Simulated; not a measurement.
# GaLiH₂ (quintet): one geometry, many settings

What do other methods and options give for GaLiH₂ (quintet) at this geometry, and how long do they take?

Computed with an electronic-structure code, Gaussian basis. Level: the settings change from run to run.

39 further runs of the same task are left out: 15 for a known fault of the program, 8 that didn't finish, 16 set aside as unsound or not needed. Runs told in other sessions of the task aren't counted.

### 1 The system

The geometry is a PBE0/def2-TZVP stationary point (not a proven minimum) of the parent state, kept for this charge and spin. No spin-orbit coupling is included. The filled d shell of Ga may be among the frozen orbitals whatever the setting's name suggests.

4 atoms, charge 0, spin multiplicity 5.

Atoms are counted from 1 here; the program's logs count them from 0.

Bond lengths: Ga1–Li2 2.341 Å, Ga1–H3 1.647 Å, Ga1–H4 1.647 Å, Li2–H3 1.857 Å, Li2–H4 1.857 Å. Angles: Li2–Ga1–H3 52.0°, Li2–Ga1–H4 52.0°, H3–Ga1–H4 101.2°, Ga1–Li2–H3 44.4°, Ga1–Li2–H4 44.4°, H3–Li2–H4 86.5°, Ga1–H3–Li2 83.6°, Ga1–H4–Li2 83.6°.

### 2 CCSDT(Q)/B on ROHF/6-31G

File in.yaml:

```yaml
crystal:
  periodic: [false, false, false]
  atoms:
    - {symbol: Ga, position_ang: [-0.000932, 0.000000, 0.232544]}
    - {symbol: Li, position_ang: [-0.057897, -0.000001, -2.107496]}
    - {symbol: H, position_ang: [0.231589, -1.272323, -0.786532]}
    - {symbol: H, position_ang: [0.231589, 1.272322, -0.786533]}
basis:
  gaussian: {orbitals: 6-31G}
magnetization: {spin_polarized: false, initial_magnetization: 4}
correlation: {method: ccsdt_q_b, electrons: outside_noble_gas}
scf: {omitted_lower_state_checks: [cluster_reference]}
```

Started as:

```console
dft run in.yaml --threads 1 --pin off --events-out ev --progress --plain --max-ram 2393MiB
```

The program printed, shortened:

```text
Functional definition: HF
  name "HF"
  cite "Fock, Z. Phys. 61, 126 (1930) doi:10.1007/BF01340294"
  parent pbe
[...]
746 factors; integrals over basis functions are off by at most 1.6e-7 eV
[...]
mean field -52552.29345034 eV, -1931.2611630760 hartree, gradient 8.1e-6 eV, S^2 6.000000; 6 other end points of the search recorded, 0 dependent functions left out
15 core orbitals not correlated: weight in the atoms' cores, before any rotation towards them, 0.992 or more for the frozen orbitals, at most 0.005 for the correlated occupied ones
reference -52552.29345034 eV, -1931.2611630760 hartree; 5, 1 occupied and 22, 26 virtual orbitals, 746 factors
second order -0.85715859 eV of doubles, -0.09506652 eV of singles
cycle   1  -1.21971689 eV  change   -2.6e-1 eV  update   6.8e-2
[...]
cycle  16  -1.52878324 eV  change   -1.2e-7 eV  update   6.0e-7
perturbative correction -0.00067393 eV, -0.0000247664 hartree
Total energy: -52553.82290750 eV, -1931.3173695901 hartree
Checks for a lower state left out: cluster_reference
```

Wall time 2.5 s (1 thread of AMD EPYC 9B14, shared host).

From the report: correlation -1.5295 eV; T1 0.065; largest double amplitude 0.09.

### 3 CCSDT on ROHF/6-31G

in.yaml: that of step 2 with these lines changed.

```diff
@@ -10,3 +10,3 @@
 magnetization: {spin_polarized: false, initial_magnetization: 4}
-correlation: {method: ccsdt_q_b, electrons: outside_noble_gas}
-scf: {omitted_lower_state_checks: [cluster_reference]}
+correlation: {method: ccsdt, electrons: outside_noble_gas}
+output: {forces: true}
```

Launched as before.

The program printed, shortened:

```text
Functional definition: HF
  name "HF"
  cite "Fock, Z. Phys. 61, 126 (1930) doi:10.1007/BF01340294"
  parent pbe
[...]
746 factors; integrals over basis functions are off by at most 1.6e-7 eV
[...]
mean field -52552.29345034 eV, -1931.2611630760 hartree, gradient 8.1e-6 eV, S^2 6.000000; 11 other end points of the search recorded, 0 dependent functions left out
[...]
determinant -52552.29345034 eV, -1931.2611630760 hartree, with singles and doubles -52553.77992923 eV, -1931.3157901679 hartree
determinant -52552.28013866 eV, -1931.2606738809 hartree, with singles and doubles -52553.79101519 eV, -1931.3161975694 hartree
determinant -52550.85790715 eV, -1931.2084078370 hartree, with singles and doubles -52552.43842393 eV, -1931.2664907573 hartree
determinant -52550.69767245 eV, -1931.2025193202 hartree, with singles and doubles -52552.13121198 eV, -1931.2552009265 hartree
[...]
15 core orbitals not correlated: weight in the atoms' cores, before any rotation towards them, 0.993 or more for the frozen orbitals, at most 0.006 for the correlated occupied ones
reference -52552.28013866 eV, -1931.2606738809 hartree; 5, 1 occupied and 22, 26 virtual orbitals, 746 factors
second order -0.92606753 eV of doubles, -0.13699837 eV of singles
cycle   1  -1.34117614 eV  change   -2.7e-1 eV  update   6.0e-2
[...]
cycle  14  -1.54363340 eV  change   -2.6e-7 eV  update   3.3e-7
[...]
Total energy: -52553.82377205 eV, -1931.3174013618 hartree
Atom 0 at    -0.000932     0.000000     0.232544 Å, force    -0.570557     0.000002     3.923583 eV/Å
Atom 1 at    -0.057897    -0.000001    -2.107496 Å, force    -0.298484    -0.000001    -2.504997 eV/Å
Atom 2 at     0.231589    -1.272323    -0.786532 Å, force     0.434521    -0.520201    -0.709293 eV/Å
Atom 3 at     0.231589     1.272322    -0.786533 Å, force     0.434521     0.520200    -0.709294 eV/Å
Dipole moment:     0.006786     0.000000     0.959557 e Å
```

It took 9 s on 1 thread of AMD EPYC 9B14, shared host.

From the report: correlation -1.5436 eV; T1 0.026; largest double amplitude 0.09.

### 4 BCCD on ROHF/6-31G

in.yaml: that of step 3 with these lines changed.

```diff
@@ -10,3 +10,3 @@
 magnetization: {spin_polarized: false, initial_magnetization: 4}
-correlation: {method: ccsdt, electrons: outside_noble_gas}
-output: {forces: true}
+correlation: {method: bccd, electrons: all}
+scf: {lower_state_search: light}
```

The command is unchanged.

The program printed, shortened:

```text
Functional definition: HF
  name "HF"
  cite "Fock, Z. Phys. 61, 126 (1930) doi:10.1007/BF01340294"
  parent pbe
[...]
440 factors; integrals over basis functions are off by at most 5.0e-4 eV
[...]
mean field -52552.29315710 eV, -1931.2611522998 hartree, gradient 5.9e-6 eV, S^2 6.000000; 11 other end points of the search recorded, 0 dependent functions left out
[...]
determinant -52552.29315710 eV, -1931.2611522998 hartree, with singles and doubles -52559.11360471 eV, -1931.5117991262 hartree
determinant -52552.27985104 eV, -1931.2606633110 hartree, with singles and doubles -52559.12531808 eV, -1931.5122295846 hartree
determinant -52550.85761197 eV, -1931.2083969894 hartree, with singles and doubles -52557.76545893 eV, -1931.4622556826 hartree
determinant -52550.69732110 eV, -1931.2025064084 hartree, with singles and doubles -52557.45104157 eV, -1931.4507010578 hartree
determinant -52549.63435457 eV, -1931.1634431090 hartree, with singles and doubles -52556.39887084 eV, -1931.4120344966 hartree
determinant -52549.56083868 eV, -1931.1607414497 hartree, with singles and doubles -52556.49170173 eV, -1931.4154459692 hartree
determinant -52552.29315710 eV, -1931.2611522998 hartree, with singles and doubles -52559.11718824 eV, -1931.5119308185 hartree
determinant -52552.27985104 eV, -1931.2606633110 hartree, with singles and doubles -52559.12533107 eV, -1931.5122300620 hartree
reference -52552.27985104 eV, -1931.2606633110 hartree; 20, 16 occupied and 22, 26 virtual orbitals, 440 factors
second order -6.94023291 eV of doubles, -0.14711766 eV of singles
cycle   1  -6.83465325 eV  change    1.1e-2 eV  update   5.8e-3
[...]
cycle   8  -6.82658314 eV  change   -2.1e-5 eV  update   8.3e-6
Total energy: -52559.10643418 eV, -1931.5115356143 hartree
```

It took 10 s on 1 thread of AMD EPYC 9B14, shared host.

From the report: correlation -6.8266 eV; largest double amplitude 0.08.

### 5 BCCD(T) on UHF/def2-TZVP

in.yaml: that of step 4 with these lines changed.

```diff
@@ -8,5 +8,5 @@
 basis:
-  gaussian: {orbitals: 6-31G}
-magnetization: {spin_polarized: false, initial_magnetization: 4}
-correlation: {method: bccd, electrons: all}
-scf: {lower_state_search: light}
+  gaussian: {orbitals: def2-TZVP}
+magnetization: {spin_polarized: true, initial_magnetization: 4}
+correlation: {method: bccd_t, electrons: outside_noble_gas, diis_vectors: 2}
+output: {forces: true}
```

Launched as before.

The program printed, shortened:

```text
Functional definition: HF
  name "HF"
  cite "Fock, Z. Phys. 61, 126 (1930) doi:10.1007/BF01340294"
  parent pbe
[...]
576 factors; integrals over basis functions are off by at most 8.2e-4 eV
[...]
mean field -52561.92192664 eV, -1931.6150030537 hartree, gradient 5.9e-6 eV, S^2 6.039088; 5 other end points of the search recorded, 0 dependent functions left out
determinant -52561.92192664 eV, -1931.6150030537 hartree, with singles and doubles -52564.01303930 eV, -1931.6918500264 hartree
determinant -52560.50219170 eV, -1931.5628287569 hartree, with singles and doubles -52562.78472196 eV, -1931.6467101971 hartree
determinant -52560.21324168 eV, -1931.5522100398 hartree, with singles and doubles -52562.27181814 eV, -1931.6278613292 hartree
determinant -52559.75981190 eV, -1931.5355468025 hartree, with singles and doubles -52562.02042457 eV, -1931.6186227859 hartree
15 core orbitals not correlated: weight in the atoms' cores, before any rotation towards them, 0.996 or more for the frozen orbitals, at most 0.003 for the correlated occupied ones
reference -52561.92192664 eV, -1931.6150030537 hartree; 5, 1 occupied and 54, 58 virtual orbitals, 576 factors
second order -1.51554886 eV of doubles, -0.00000000 eV of singles
cycle   1  -2.05715563 eV  change   -1.4e-1 eV  update   2.3e-2
[...]
cycle  14  -2.06333066 eV  change   -1.7e-7 eV  update   3.1e-7
perturbative correction -0.07919965 eV, -0.0029105333 hartree
[...]
Total energy: -52564.06445695 eV, -1931.6937395903 hartree
Atom 0 at    -0.000932     0.000000     0.232544 Å, force    -0.500399     0.000001     3.393569 eV/Å
Atom 1 at    -0.057897    -0.000001    -2.107496 Å, force    -0.219828    -0.000001    -1.967335 eV/Å
Atom 2 at     0.231589    -1.272323    -0.786532 Å, force     0.360114    -0.244917    -0.713117 eV/Å
Atom 3 at     0.231589     1.272322    -0.786533 Å, force     0.360114     0.244917    -0.713117 eV/Å
Dipole moment:     0.013316     0.000000     0.922003 e Å
```

Run time: 8.5 s. Hardware: 1 thread of AMD EPYC 9B14, shared host; peak memory 0.41 GiB.

From the report: ⟨S²⟩ of the determinant 6.039 (pure quintet: 6.00); correlation -2.1425 eV; largest double amplitude 0.08.

### 6 CCSD on UHF/6-31G

in.yaml: that of step 5 with these lines changed.

```diff
@@ -8,5 +8,5 @@
 basis:
-  gaussian: {orbitals: def2-TZVP}
+  gaussian: {orbitals: 6-31G}
 magnetization: {spin_polarized: true, initial_magnetization: 4}
-correlation: {method: bccd_t, electrons: outside_noble_gas, diis_vectors: 2}
-output: {forces: true}
+hamiltonian: {pseudopotentials: {relativity: none}}
+correlation: {method: ccsd, electrons: outside_noble_gas}
```

Launched as before.

The program printed, shortened:

```text
Functional definition: HF
  name "HF"
  cite "Fock, Z. Phys. 61, 126 (1930) doi:10.1007/BF01340294"
  parent pbe
[...]
440 factors; integrals over basis functions are off by at most 5.0e-4 eV
[...]
mean field -52552.55577051 eV, -1931.2708031644 hartree, gradient 3.7e-6 eV, S^2 6.038050; 8 other end points of the search recorded, 0 dependent functions left out
determinant -52552.55577051 eV, -1931.2708031644 hartree, with singles and doubles -52553.80545465 eV, -1931.3167282097 hartree
determinant -52551.12945655 eV, -1931.2183870934 hartree, with singles and doubles -52552.45194067 eV, -1931.2669874883 hartree
determinant -52550.96068998 eV, -1931.2121850364 hartree, with singles and doubles -52552.14804239 eV, -1931.2558194324 hartree
determinant -52550.17078064 eV, -1931.1831564035 hartree, with singles and doubles -52551.54577213 eV, -1931.2336864088 hartree
determinant -52549.88398608 eV, -1931.1726168977 hartree, with singles and doubles -52551.22840459 eV, -1931.2220233668 hartree
15 core orbitals not correlated: weight in the atoms' cores, before any rotation towards them, 0.992 or more for the frozen orbitals, at most 0.006 for the correlated occupied ones
reference -52552.55577051 eV, -1931.2708031644 hartree; 5, 1 occupied and 22, 26 virtual orbitals, 440 factors
second order -0.76833422 eV of doubles, -0.00000000 eV of singles
cycle   1  -1.25043805 eV  change   -7.5e-4 eV  update   5.2e-4
[...]
cycle   6  -1.25103542 eV  change   -1.2e-6 eV  update   4.8e-6
Total energy: -52553.80680592 eV, -1931.3167778680 hartree
```

Run time: 1.7 s. Hardware: 1 thread of AMD EPYC 9B14, shared host.

From the report: ⟨S²⟩ of the determinant 6.038 (pure quintet: 6.00); correlation -1.2510 eV; T1 0.026; largest double amplitude 0.08.

[end of part 1 of 2]
